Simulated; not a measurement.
# CH6BSbSe: single points with varied inputs

Aim: run CH6BSbSe under a spread of inputs, and see what each costs and gives.

Program: an electronic-structure code, Gaussian basis. Level of theory: the settings change from run to run. These are calculated values, not measurements.

**1. The molecule**

The geometry comes from an earlier relaxation with PBE0-D4 in a triple-zeta def2 set; it is a stationary point, not always the lowest conformer. Sb takes a core potential in def2 sets; no spin-orbit term is included.

10 atoms, charge 0, spin multiplicity 1.

Atoms are counted from 1 here; the program's logs count them from 0.

Bond lengths: Se1–C2 1.997 Å, Se1–B3 2.230 Å, Se1–H5 1.469 Å, C2–B3 1.549 Å, C2–H6 1.087 Å, C2–H7 1.087 Å, B3–Sb4 2.261 Å, B3–H8 1.194 Å, Sb4–H9 1.711 Å, Sb4–H10 1.706 Å. Angles: C2–Se1–B3 42.6°, C2–Se1–H5 94.9°, B3–Se1–H5 94.9°, Se1–C2–B3 76.8°, Se1–C2–H6 106.4°, Se1–C2–H7 109.0°, B3–C2–H6 121.7°, B3–C2–H7 121.7°, H6–C2–H7 112.1°, Se1–B3–C2 60.7°, Se1–B3–Sb4 108.7°, Se1–B3–H8 106.9°, C2–B3–Sb4 118.7°, C2–B3–H8 119.2°, Sb4–B3–H8 121.2°, B3–Sb4–H9 91.7°, B3–Sb4–H10 94.9°, H9–Sb4–H10 91.9°.

Coordinates:

```xyz
10
charge 0, multiplicity 1
Se    1.8601   -0.0798    0.7764
C    -0.0519    0.0931    1.3248
B    -0.1466   -0.3167   -0.1658
Sb   -0.4129    1.3022   -1.7219
H     1.9789   -1.4887    1.1748
H    -0.1886    1.1237    1.6432
H    -0.2549   -0.6127    2.1256
H    -0.2638   -1.4713   -0.4472
H    -2.1163    1.1592   -1.6532
H    -0.3206    0.2399   -3.0539
```

**2. BLYP/def2-TZVPD**

This run has D3(BJ) with three-body dispersion, high accuracy.

Contents of in.yaml:

```yaml
crystal:
  periodic: [false, false, false]
  atoms:
    - {symbol: Se, position_ang: [1.860066, -0.079793, 0.776389]}
    - {symbol: C, position_ang: [-0.051911, 0.093122, 1.324774]}
    - {symbol: B, position_ang: [-0.146623, -0.316692, -0.165817]}
    - {symbol: Sb, position_ang: [-0.412857, 1.302158, -1.721908]}
    - {symbol: H, position_ang: [1.978949, -1.488732, 1.174849]}
    - {symbol: H, position_ang: [-0.188609, 1.123675, 1.643177]}
    - {symbol: H, position_ang: [-0.254933, -0.612685, 2.125637]}
    - {symbol: H, position_ang: [-0.263811, -1.471295, -0.447193]}
    - {symbol: H, position_ang: [-2.116332, 1.159161, -1.653194]}
    - {symbol: H, position_ang: [-0.320639, 0.239883, -3.053912]}
basis:
  gaussian: {orbitals: def2-TZVPD}
hamiltonian: {xc: {name: BLYP}, dispersion: d3bjatm}
accuracy: high
output: {forces: true}
```

Launch:

```
$ dft run in.yaml --threads 4 --pin off --events-out ev --progress --plain --max-ram 10444MiB
```

What it wrote, cut to the lines that bear on the results:

```text
Functional definition: BLYP
  name "BLYP"
  cite "Becke, Phys. Rev. A 38, 3098 (1988) doi:10.1103/PhysRevA.38.3098"
  cite "Lee, Yang & Parr, Phys. Rev. B 37, 785 (1988) doi:10.1103/PhysRevB.37.785"
[...]
4135 factors; integrals over basis functions are off by at most 4.5e-9 eV
[...]
mean field -73696.74269643 eV, -2708.3053406476 hartree, gradient 3.3e-8 eV, S^2 0.000000; 0 other end points of the search recorded, 0 dependent functions left out
[...]
reference -73696.74276176 eV, -2708.3053430484 hartree; 37, 37 occupied and 204, 204 virtual orbitals, 4135 factors
Total energy: -73697.36348774 eV, -2708.3281543073 hartree
Atom 0 at     1.860066    -0.079793     0.776389 Å, force     0.877634     0.290418    -0.093283 eV/Å
Atom 1 at    -0.051911     0.093122     1.324774 Å, force    -0.458103     0.008444     0.103232 eV/Å
Atom 2 at    -0.146623    -0.316692    -0.165817 Å, force    -0.277549    -0.304766    -0.054121 eV/Å
Atom 3 at    -0.412857     1.302158    -1.721908 Å, force     0.227721     0.483025    -0.032517 eV/Å
Atom 4 at     1.978949    -1.488732     1.174849 Å, force     0.041223    -0.317192     0.096301 eV/Å
Atom 5 at    -0.188609     1.123675     1.643177 Å, force    -0.042427     0.145444     0.067846 eV/Å
Atom 6 at    -0.254933    -0.612685     2.125637 Å, force    -0.065372    -0.078451     0.139992 eV/Å
Atom 7 at    -0.263811    -1.471295    -0.447193 Å, force    -0.014945     0.001927    -0.007436 eV/Å
Atom 8 at    -2.116332     1.159161    -1.653194 Å, force    -0.291692    -0.036033     0.005974 eV/Å
Atom 9 at    -0.320639     0.239883    -3.053912 Å, force     0.003510    -0.192817    -0.225985 eV/Å
Dipole moment:     0.299574    -0.170424     0.554569 e Å
```

Wall time 11 s (4 threads, shared host); peak memory 1.6 GiB.

Largest force 0.929 eV/Å, dipole 3.14 D.

**3. PBE0/def2-mTZVPP**

This run has multiplicity 3, atoms shaken by 0.15 Å, high accuracy.

Contents of in.yaml:

```yaml
crystal:
  periodic: [false, false, false]
  atoms:
    - {symbol: Se, position_ang: [2.020710, 0.076297, 0.633542]}
    - {symbol: C, position_ang: [0.016992, 0.087694, 1.238939]}
    - {symbol: B, position_ang: [-0.162621, -0.402119, -0.183109]}
    - {symbol: Sb, position_ang: [-0.187751, 1.389269, -2.000362]}
    - {symbol: H, position_ang: [2.028277, -1.524189, 1.279586]}
    - {symbol: H, position_ang: [-0.295273, 1.422102, 1.648443]}
    - {symbol: H, position_ang: [-0.141369, -0.574557, 2.049249]}
    - {symbol: H, position_ang: [-0.313880, -1.538083, -0.645355]}
    - {symbol: H, position_ang: [-2.325300, 1.094115, -1.406469]}
    - {symbol: H, position_ang: [-0.041212, 0.434752, -2.867755]}
basis:
  gaussian: {orbitals: def2-mTZVPP}
magnetization: {spin_polarized: true, initial_magnetization: 2}
hamiltonian: {xc: {name: PBE0}}
accuracy: high
```

Launched as before.

What it wrote, cut to the lines that bear on the results:

```text
Functional definition: PBE0
  name "PBE0"
  cite "Adamo & Barone, J. Chem. Phys. 110, 6158 (1999) doi:10.1063/1.478522"
  cite "Perdew, Burke & Ernzerhof, Phys. Rev. Lett. 77, 3865 (1996) doi:10.1103/PhysRevLett.77.3865"
  parent pbe
[...]
3057 factors; integrals over basis functions are off by at most 2.1e-8 eV
[...]
mean field -73679.91987796 eV, -2707.6871134714 hartree, gradient 6.7e-8 eV, S^2 2.007935; 2 other end points of the search recorded, 0 dependent functions left out
reference -73679.91988133 eV, -2707.6871135954 hartree; 38, 36 occupied and 102, 104 virtual orbitals, 3057 factors
Total energy: -73679.91988133 eV, -2707.6871135954 hartree
```

It took 8.5 s on 4 threads, shared host; peak memory 1.1 GiB.

⟨S²⟩ 2.008.

**4. PBEsol/def2-SVPD**

Options: atoms shaken by 0.03 Å, a grid of angular degree 11.

Contents of in.yaml:

```yaml
crystal:
  periodic: [false, false, false]
  atoms:
    - {symbol: Se, position_ang: [1.834292, -0.075622, 0.787058]}
    - {symbol: C, position_ang: [-0.080379, 0.105191, 1.309816]}
    - {symbol: B, position_ang: [-0.166994, -0.353803, -0.121111]}
    - {symbol: Sb, position_ang: [-0.434555, 1.276141, -1.703395]}
    - {symbol: H, position_ang: [1.969518, -1.498827, 1.152767]}
    - {symbol: H, position_ang: [-0.197103, 1.109001, 1.637118]}
    - {symbol: H, position_ang: [-0.246072, -0.681551, 2.127190]}
    - {symbol: H, position_ang: [-0.253739, -1.499577, -0.432821]}
    - {symbol: H, position_ang: [-2.068281, 1.159057, -1.679381]}
    - {symbol: H, position_ang: [-0.301712, 0.287113, -3.039919]}
basis:
  gaussian: {orbitals: def2-SVPD, final_grid: {core_spheres: 5, valence_spheres: 4, degree: 11}}
hamiltonian: {xc: {name: PBEsol}}
```

Launched as before.

What it wrote:

```text
Functional definition: PBEsol
  name "PBEsol"
  cite "Perdew et al., Phys. Rev. Lett. 100, 136406 (2008) doi:10.1103/PhysRevLett.100.136406"
  cite "Perdew, Burke & Ernzerhof, Phys. Rev. Lett. 77, 3865 (1996) doi:10.1103/PhysRevLett.77.3865"
  parent pbesol
  exchange = pbesol_x
  correlation = pbesol_c
1527 factors; their error is unknown
mean field evaluation 1: about -73604.7051 eV, gradient 6.5e1 eV
mean field evaluation 2: about -73513.5777 eV, gradient 1.5e2 eV
mean field evaluation 4: about -73615.5123 eV, gradient 1.3e1 eV
mean field evaluation 8: about -73616.1218 eV, gradient 5.7e-1 eV
mean field evaluation 16: about -73616.0925 eV, gradient 3.0e-4 eV
mean field -73616.09250110 eV, -2705.3415006358 hartree, gradient 4.9e-5 eV, S^2 0.000000; 0 other end points of the search recorded, 0 dependent functions left out
reference -73616.09255933 eV, -2705.3415027757 hartree; 37, 37 occupied and 124, 124 virtual orbitals, 1527 factors
Total energy: -73616.09255933 eV, -2705.3415027757 hartree
```

It took 0.55 s on 4 threads, shared host.

**5. PBE0/def2-TZVP**

Options: relativity set to scalar.

Contents of in.yaml:

```yaml
crystal:
  periodic: [false, false, false]
  atoms:
    - {symbol: Se, position_ang: [1.860066, -0.079793, 0.776389]}
    - {symbol: C, position_ang: [-0.051911, 0.093122, 1.324774]}
    - {symbol: B, position_ang: [-0.146623, -0.316692, -0.165817]}
    - {symbol: Sb, position_ang: [-0.412857, 1.302158, -1.721908]}
    - {symbol: H, position_ang: [1.978949, -1.488732, 1.174849]}
    - {symbol: H, position_ang: [-0.188609, 1.123675, 1.643177]}
    - {symbol: H, position_ang: [-0.254933, -0.612685, 2.125637]}
    - {symbol: H, position_ang: [-0.263811, -1.471295, -0.447193]}
    - {symbol: H, position_ang: [-2.116332, 1.159161, -1.653194]}
    - {symbol: H, position_ang: [-0.320639, 0.239883, -3.053912]}
basis:
  gaussian: {orbitals: def2-TZVP}
hamiltonian: {xc: {name: PBE0}, pseudopotentials: {relativity: scalar}}
output: {forces: true}
```

The command is unchanged.

What it wrote, cut to the lines that bear on the results:

```text
Functional definition: PBE0
  name "PBE0"
  cite "Adamo & Barone, J. Chem. Phys. 110, 6158 (1999) doi:10.1063/1.478522"
  cite "Perdew, Burke & Ernzerhof, Phys. Rev. Lett. 77, 3865 (1996) doi:10.1103/PhysRevLett.77.3865"
  parent pbe
[...]
1466 factors; their error is unknown
[...]
mean field -74287.06010605 eV, -2729.9991053195 hartree, gradient 5.6e-5 eV, S^2 0.000000; 0 other end points of the search recorded, 0 dependent functions left out
[...]
reference -74287.06014068 eV, -2729.9991065921 hartree; 37, 37 occupied and 159, 159 virtual orbitals, 1466 factors
Total energy: -74287.06014068 eV, -2729.9991065921 hartree
Relativity: scalar
Atom 0 at     1.860066    -0.079793     0.776389 Å, force    -0.041686    -0.096229     0.047736 eV/Å
Atom 1 at    -0.051911     0.093122     1.324774 Å, force     0.038016    -0.019160    -0.020315 eV/Å
Atom 2 at    -0.146623    -0.316692    -0.165817 Å, force     0.010344    -0.003364     0.026257 eV/Å
Atom 3 at    -0.412857     1.302158    -1.721908 Å, force    -0.003734     0.002947    -0.016115 eV/Å
Atom 4 at     1.978949    -1.488732     1.174849 Å, force    -0.016261     0.106368    -0.030537 eV/Å
Atom 5 at    -0.188609     1.123675     1.643177 Å, force     0.009764    -0.000839     0.000231 eV/Å
Atom 6 at    -0.254933    -0.612685     2.125637 Å, force     0.004284    -0.000070    -0.002026 eV/Å
Atom 7 at    -0.263811    -1.471295    -0.447193 Å, force     0.003677     0.005841     0.001091 eV/Å
Atom 8 at    -2.116332     1.159161    -1.653194 Å, force    -0.002463     0.003573    -0.001500 eV/Å
Atom 9 at    -0.320639     0.239883    -3.053912 Å, force    -0.001943     0.000933    -0.004821 eV/Å
Dipole moment:     0.281743    -0.208019     0.566959 e Å
```

It took 2.1 s on 4 threads, shared host; peak memory 0.63 GiB.

Largest force 0.115 eV/Å, dipole 3.20 D.

**6. B97M-V/def2-TZVPD**

This run has a grid of angular degree 47.

in.yaml: that of step 5 with these lines changed.

```diff
@@ -14,4 +14,4 @@
 basis:
-  gaussian: {orbitals: def2-TZVP}
-hamiltonian: {xc: {name: PBE0}, pseudopotentials: {relativity: scalar}}
+  gaussian: {orbitals: def2-TZVPD, final_grid: {core_spheres: 20, valence_spheres: 16, degree: 47}}
+hamiltonian: {xc: {name: B97M-V}}
 output: {forces: true}
```

Launched as before.

What it wrote, cut to the lines that bear on the results:

```text
Functional definition: B97M-V
  name "B97M-V"
  cite "Mardirossian & Head-Gordon, J. Chem. Phys. 142, 074111 (2015) doi:10.1063/1.4907719"
  cite "Becke, J. Chem. Phys. 107, 8554 (1997) doi:10.1063/1.475007"
  cite "Vydrov & Van Voorhis, J. Chem. Phys. 133, 244103 (2010) doi:10.1063/1.3521275"
  # Of w^i u^j: cxij and so on, Table III.
[...]
  gx(w, u) = cx00 + cx01*u + cx02*u^2 + (cx10 + cx11*u)*w
  gss(w, u) = css00 + css02*u^2 + css10*w + (css32*w^3 + css42*w^4)*u^2
  gos(w, u) = cos00 + cos01*u + cos03*u^3 + cos10*w + cos32*w^3*u^2
[...]
      + integral(e_c_pw_mod_opposite_spin*gos(b97_w_opposite, b97_u_opposite)) + vv10(b, c)
1481 factors; their error is unknown
[...]
mean field -73686.85747525 eV, -2707.9420654695 hartree, gradient 6.1e-5 eV, S^2 0.000000; 0 other end points of the search recorded, 0 dependent functions left out
[...]
Atom 0 at     1.860066    -0.079793     0.776389 Å, force    -0.004644    -0.075838     0.026947 eV/Å
Atom 1 at    -0.051911     0.093122     1.324774 Å, force    -0.062185    -0.021985     0.050965 eV/Å
Atom 2 at    -0.146623    -0.316692    -0.165817 Å, force     0.003169     0.009081     0.094193 eV/Å
Atom 3 at    -0.412857     1.302158    -1.721908 Å, force     0.108527     0.089826     0.059891 eV/Å
Atom 4 at     1.978949    -1.488732     1.174849 Å, force     0.009748     0.058550    -0.014138 eV/Å
Atom 5 at    -0.188609     1.123675     1.643177 Å, force     0.019416    -0.161520    -0.030200 eV/Å
Atom 6 at    -0.254933    -0.612685     2.125637 Å, force     0.039277     0.136683    -0.098640 eV/Å
Atom 7 at    -0.263811    -1.471295    -0.447193 Å, force     0.013957     0.027640     0.025764 eV/Å
Atom 8 at    -2.116332     1.159161    -1.653194 Å, force    -0.143153     0.005790     0.003594 eV/Å
Atom 9 at    -0.320639     0.239883    -3.053912 Å, force     0.015888    -0.068227    -0.118375 eV/Å
Dipole moment:     0.298890    -0.172463     0.574483 e Å
```

It took 4.9 s on 4 threads, shared host; peak memory 0.45 GiB.

Largest force 0.173 eV/Å, dipole 3.22 D.

[end of part 1 of 2]
